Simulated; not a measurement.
# InHCl2 (singlet): one geometry, many settings at a displaced geometry (v1)

What do other methods and options give for InHCl2 (singlet) at this geometry, and how long do they take?

Program: an electronic-structure code, Gaussian basis. Level of theory: the settings change from run to run. These are calculated values, not measurements.

10 further runs of the same task are left out: 1 for a known fault of the program, 5 that didn't finish, 4 set aside as unsound or not needed.

## Step 1: What is computed

The geometry is a PBE0/def2-TZVP stationary point (not a proven minimum) with its atoms shifted at random (size 0.040 Å). No spin-orbit coupling is included. Elements past krypton take def2 core potentials.

4 atoms, charge 0, spin multiplicity 1.

Atoms are counted from 1 here; the program's logs count them from 0.

Bond lengths: In1–Cl2 2.313 Å, In1–Cl3 2.294 Å, In1–H4 1.715 Å. Angles: Cl2–In1–Cl3 111.0°, Cl2–In1–H4 122.6°, Cl3–In1–H4 126.4°.

## Step 2: HF/def2-SVP

in.yaml reads:

```yaml
crystal:
  periodic: [false, false, false]
  atoms:
    - {symbol: In, position_ang: [-0.008490, -0.485958, 0.012455]}
    - {symbol: Cl, position_ang: [-0.009323, 0.788530, -1.918338]}
    - {symbol: Cl, position_ang: [0.038641, 0.847840, 1.878329]}
    - {symbol: H, position_ang: [-0.064136, -2.200039, -0.011509]}
basis:
  gaussian: {orbitals: def2-SVP}
magnetization: {spin_polarized: false}
hamiltonian: {xc: hf}
scf: {lower_state_search: full}
output: {orbitals: {seedname: orbitals}}
```

Run with:

```sh
$ dft run in.yaml --threads 1 --pin off --events-out ev --progress --plain --max-ram 2393MiB
```

The program printed:

```text
Functional definition: HF
  name "HF"
  cite "Fock, Z. Phys. 61, 126 (1930) doi:10.1007/BF01340294"
  parent pbe
  exchange = exact_x
  correlation = 0
706 factors; integrals over basis functions are off by at most 4.2e-4 eV
mean field evaluation 1: about -30165.1966 eV, gradient 1.8e1 eV
mean field evaluation 2: about -30165.2129 eV, gradient 1.8e1 eV
mean field evaluation 4: about -30166.5031 eV, gradient 1.2e0 eV
mean field evaluation 8: about -30166.5128 eV, gradient 6.7e-4 eV
mean field -30166.51282908 eV, -1108.5988988720 hartree, gradient 8.8e-6 eV, S^2 0.000000; 0 other end points of the search recorded, 0 dependent functions left out
reference -30166.51282908 eV, -1108.5988988720 hartree; 28, 28 occupied and 39, 39 virtual orbitals, 706 factors
Total energy: -30166.51282908 eV, -1108.5988988720 hartree
```

Run time: 0.45 s. Hardware: 1 thread of Intel Xeon 6975P-C, shared host.

## Step 3: CCSD on RHF/def2-SVP

in.yaml: that of step 2 with these lines changed.

```diff
@@ -10,4 +10,3 @@
 magnetization: {spin_polarized: false}
-hamiltonian: {xc: hf}
-scf: {lower_state_search: full}
-output: {orbitals: {seedname: orbitals}}
+correlation: {method: ccsd, electrons: outside_noble_gas}
+output: {forces: true}
```

Launched as before.

The program printed:

```text
Functional definition: HF
  name "HF"
  cite "Fock, Z. Phys. 61, 126 (1930) doi:10.1007/BF01340294"
  parent pbe
  exchange = exact_x
  correlation = 0
706 factors; integrals over basis functions are off by at most 4.2e-4 eV
mean field evaluation 1: about -30165.1966 eV, gradient 1.8e1 eV
mean field evaluation 2: about -30165.2129 eV, gradient 1.8e1 eV
mean field evaluation 4: about -30166.5031 eV, gradient 1.2e0 eV
mean field evaluation 8: about -30166.5128 eV, gradient 6.7e-4 eV
mean field -30166.51282908 eV, -1108.5988988720 hartree, gradient 5.0e-6 eV, S^2 0.000000; 0 other end points of the search recorded, 0 dependent functions left out
19 core orbitals not correlated: weight in the atoms' cores, before any rotation towards them, 0.705 or more for the frozen orbitals, at most 0.278 for the correlated occupied ones
reference -30166.51282908 eV, -1108.5988988720 hartree; 9, 9 occupied and 39, 39 virtual orbitals, 706 factors
second order -8.61290032 eV of doubles, -0.00000000 eV of singles
cycle   1  -9.25231282 eV  change   -6.4e-1 eV  update   6.3e-2
cycle   2  -9.45250033 eV  change   -2.0e-1 eV  update   2.0e-2
cycle   3  -9.48626046 eV  change   -3.4e-2 eV  update   9.2e-3
cycle   4  -9.48393689 eV  change    2.3e-3 eV  update   2.5e-3
cycle   5  -9.48291547 eV  change    1.0e-3 eV  update   7.5e-4
cycle   6  -9.48280777 eV  change    1.1e-4 eV  update   2.6e-4
cycle   7  -9.48282879 eV  change   -2.1e-5 eV  update   7.1e-5
cycle   8  -9.48284847 eV  change   -2.0e-5 eV  update   1.9e-5
cycle   9  -9.48284930 eV  change   -8.3e-7 eV  update   6.4e-6
the calculation of the forces begins
mean field evaluation 16: about -30166.4923 eV, gradient 1.3e-1 eV
Total energy: -30175.99567839 eV, -1108.9473871562 hartree
Atom 0 at    -0.008490    -0.485958     0.012455 Å, force    -0.042570    -0.627873    -0.274314 eV/Å
Atom 1 at    -0.009323     0.788530    -1.918338 Å, force     0.006925     0.301587    -0.567423 eV/Å
Atom 2 at     0.038641     0.847840     1.878329 Å, force     0.026681     0.461735     0.803333 eV/Å
Atom 3 at    -0.064136    -2.200039    -0.011509 Å, force     0.008964    -0.135448     0.038404 eV/Å
Dipole moment:    -0.002068    -0.498730     0.046044 e Å
```

Wall time 1.7 s (1 thread of Intel Xeon 6975P-C, shared host).

From the report: correlation -9.4828 eV; T1 0.011; largest double amplitude 0.03.

## Step 4: HF/def2-SVP

in.yaml: that of step 3 with these lines changed.

```diff
@@ -9,4 +9,5 @@
   gaussian: {orbitals: def2-SVP}
-magnetization: {spin_polarized: false}
-correlation: {method: ccsd, electrons: outside_noble_gas}
-output: {forces: true}
+magnetization: {spin_polarized: true, initial_magnetization: 0}
+hamiltonian: {xc: hf}
+accuracy: high
+output: {forces: true, orbitals: {seedname: orbitals}}
```

The command is unchanged.

The program printed:

```text
Functional definition: HF
  name "HF"
  cite "Fock, Z. Phys. 61, 126 (1930) doi:10.1007/BF01340294"
  parent pbe
  exchange = exact_x
  correlation = 0
1408 factors; integrals over basis functions are off by at most 5.4e-9 eV
mean field evaluation 1: about -30165.1925 eV, gradient 1.3e1 eV
mean field evaluation 2: about -30165.2116 eV, gradient 1.3e1 eV
mean field evaluation 4: about -30166.5033 eV, gradient 8.3e-1 eV
mean field evaluation 8: about -30166.5131 eV, gradient 5.2e-4 eV
mean field -30166.51314599 eV, -1108.5989105180 hartree, gradient 3.2e-8 eV, S^2 0.000000; 0 other end points of the search recorded, 0 dependent functions left out
the calculation of the forces begins
reference -30166.51314599 eV, -1108.5989105180 hartree; 28, 28 occupied and 39, 39 virtual orbitals, 1408 factors
Total energy: -30166.51314599 eV, -1108.5989105180 hartree
Atom 0 at    -0.008490    -0.485958     0.012455 Å, force    -0.052400    -0.834451    -0.275369 eV/Å
Atom 1 at    -0.009323     0.788530    -1.918338 Å, force     0.007801     0.286300    -0.533767 eV/Å
Atom 2 at     0.038641     0.847840     1.878329 Å, force     0.026426     0.435702     0.762723 eV/Å
Atom 3 at    -0.064136    -2.200039    -0.011509 Å, force     0.018173     0.112448     0.046413 eV/Å
Dipole moment:    -0.002560    -0.575609     0.050292 e Å
```

Run time: 2.1 s. Hardware: 1 thread of Intel Xeon 6975P-C, shared host.

From the report: ⟨S²⟩ of the determinant 0.000 (pure singlet: 0.00).

## Step 5: BCCD(T) on RHF/def2-SVP

in.yaml reads:

```yaml
crystal:
  periodic: [false, false, false]
  atoms:
    - {symbol: In, position_ang: [-0.008490, -0.485958, 0.012455]}
    - {symbol: Cl, position_ang: [-0.009323, 0.788530, -1.918338]}
    - {symbol: Cl, position_ang: [0.038641, 0.847840, 1.878329]}
    - {symbol: H, position_ang: [-0.064136, -2.200039, -0.011509]}
basis:
  gaussian: {orbitals: def2-SVP, point_charges: [{charge: -0.50, position_ang: [4.344, 0.037, -0.336]}]}
magnetization: {spin_polarized: false}
correlation: {method: bccd_t, electrons: outside_noble_gas, diis_vectors: 4}
```

The command is unchanged.

The program printed:

```text
Functional definition: HF
  name "HF"
  cite "Fock, Z. Phys. 61, 126 (1930) doi:10.1007/BF01340294"
  parent pbe
  exchange = exact_x
  correlation = 0
706 factors; integrals over basis functions are off by at most 4.2e-4 eV
mean field evaluation 1: about -30165.3632 eV, gradient 1.9e1 eV
mean field evaluation 2: about -30165.3793 eV, gradient 1.9e1 eV
mean field evaluation 4: about -30166.6843 eV, gradient 1.2e0 eV
mean field evaluation 8: about -30166.6936 eV, gradient 6.5e-4 eV
mean field -30166.69361503 eV, -1108.6055426330 hartree, gradient 4.7e-6 eV, S^2 0.000000; 0 other end points of the search recorded, 0 dependent functions left out
19 core orbitals not correlated: weight in the atoms' cores, before any rotation towards them, 0.701 or more for the frozen orbitals, at most 0.277 for the correlated occupied ones
reference -30166.69361503 eV, -1108.6055426330 hartree; 9, 9 occupied and 39, 39 virtual orbitals, 706 factors
second order -8.59752898 eV of doubles, -0.00000000 eV of singles
cycle   1  -9.24815002 eV  change   -6.5e-1 eV  update   6.2e-2
cycle   2  -9.43431389 eV  change   -1.9e-1 eV  update   1.9e-2
cycle   3  -9.46376477 eV  change   -2.9e-2 eV  update   9.0e-3
cycle   4  -9.46033493 eV  change    3.4e-3 eV  update   2.3e-3
cycle   5  -9.45883114 eV  change    1.5e-3 eV  update   7.8e-4
cycle   6  -9.45852902 eV  change    3.0e-4 eV  update   2.2e-4
cycle   7  -9.45857941 eV  change   -5.0e-5 eV  update   8.0e-5
cycle   8  -9.45863786 eV  change   -5.8e-5 eV  update   2.8e-5
cycle   9  -9.45867088 eV  change   -3.3e-5 eV  update   9.5e-6
cycle  10  -9.45867968 eV  change   -8.8e-6 eV  update   3.7e-6
perturbative correction -0.19225217 eV, -0.0070651369 hartree
Total energy: -30176.34454688 eV, -1108.9602078369 hartree
```

Run time: 1.1 s. Hardware: 1 thread of Intel Xeon 6975P-C, shared host.

From the report: correlation -9.6509 eV; largest double amplitude 0.03.

## Step 6: CCSD on RHF/def2-SVP

in.yaml: that of step 5 with these lines changed.

```diff
@@ -8,4 +8,6 @@
 basis:
-  gaussian: {orbitals: def2-SVP, point_charges: [{charge: -0.50, position_ang: [4.344, 0.037, -0.336]}]}
+  gaussian: {orbitals: def2-SVP}
 magnetization: {spin_polarized: false}
-correlation: {method: bccd_t, electrons: outside_noble_gas, diis_vectors: 4}
+hamiltonian: {pseudopotentials: {relativity: none}}
+correlation: {method: ccsd, electrons: valence}
+accuracy: high
```

Same command.

The program printed:

```text
Functional definition: HF
  name "HF"
  cite "Fock, Z. Phys. 61, 126 (1930) doi:10.1007/BF01340294"
  parent pbe
  exchange = exact_x
  correlation = 0
1408 factors; integrals over basis functions are off by at most 5.4e-9 eV
mean field evaluation 1: about -30165.1388 eV, gradient 1.8e1 eV
mean field evaluation 2: about -30165.1967 eV, gradient 1.9e1 eV
mean field evaluation 4: about -30166.5012 eV, gradient 1.2e0 eV
mean field evaluation 8: about -30166.5131 eV, gradient 1.7e-3 eV
mean field evaluation 16: about -30166.2419 eV, gradient 8.5e0 eV
mean field -30166.51314599 eV, -1108.5989105180 hartree, gradient 8.5e-9 eV, S^2 0.000000; 0 other end points of the search recorded, 0 dependent functions left out
14 core orbitals not correlated: weight in the atoms' cores, before any rotation towards them, 1.000 or more for the frozen orbitals, at most 0.000 for the correlated occupied ones
reference -30166.51314599 eV, -1108.5989105180 hartree; 14, 14 occupied and 39, 39 virtual orbitals, 1408 factors
second order -9.36564155 eV of doubles, -0.00000000 eV of singles
cycle   1  -9.99768032 eV  change   -6.3e-1 eV  update   7.0e-2
cycle   2  -10.23123557 eV  change   -2.3e-1 eV  update   2.2e-2
cycle   3  -10.27150507 eV  change   -4.0e-2 eV  update   1.0e-2
cycle   4  -10.26898102 eV  change    2.5e-3 eV  update   2.8e-3
cycle   5  -10.26766790 eV  change    1.3e-3 eV  update   9.0e-4
cycle   6  -10.26753988 eV  change    1.3e-4 eV  update   2.9e-4
cycle   7  -10.26755990 eV  change   -2.0e-5 eV  update   8.4e-5
cycle   8  -10.26758419 eV  change   -2.4e-5 eV  update   2.7e-5
cycle   9  -10.26758468 eV  change   -4.9e-7 eV  update   8.2e-6
cycle  10  -10.26758230 eV  change    2.4e-6 eV  update   2.6e-6
cycle  11  -10.26758262 eV  change   -3.3e-7 eV  update   9.1e-7
cycle  12  -10.26758266 eV  change   -3.6e-8 eV  update   3.1e-7
cycle  13  -10.26758288 eV  change   -2.2e-7 eV  update   1.1e-7
cycle  14  -10.26758293 eV  change   -5.5e-8 eV  update   4.7e-8
cycle  15  -10.26758289 eV  change    4.2e-8 eV  update   2.7e-8
cycle  16  -10.26758289 eV  change    7.0e-9 eV  update   1.8e-8
cycle  17  -10.26758197 eV  change    9.2e-7 eV  update   1.3e-7
cycle  18  -10.26758187 eV  change    9.2e-8 eV  update   3.4e-8
cycle  19  -10.26758184 eV  change    3.8e-8 eV  update   1.2e-8
cycle  20  -10.26758183 eV  change    8.1e-9 eV  update   4.1e-9
cycle  21  -10.26758183 eV  change  -7.4e-11 eV  update   1.7e-9
Total energy: -30176.78072782 eV, -1108.9762371906 hartree
```

It took 3 s on 1 thread of Intel Xeon 6975P-C, shared host.

From the report: correlation -10.2676 eV; T1 0.010; largest double amplitude 0.03.

[end of part 1 of 2]
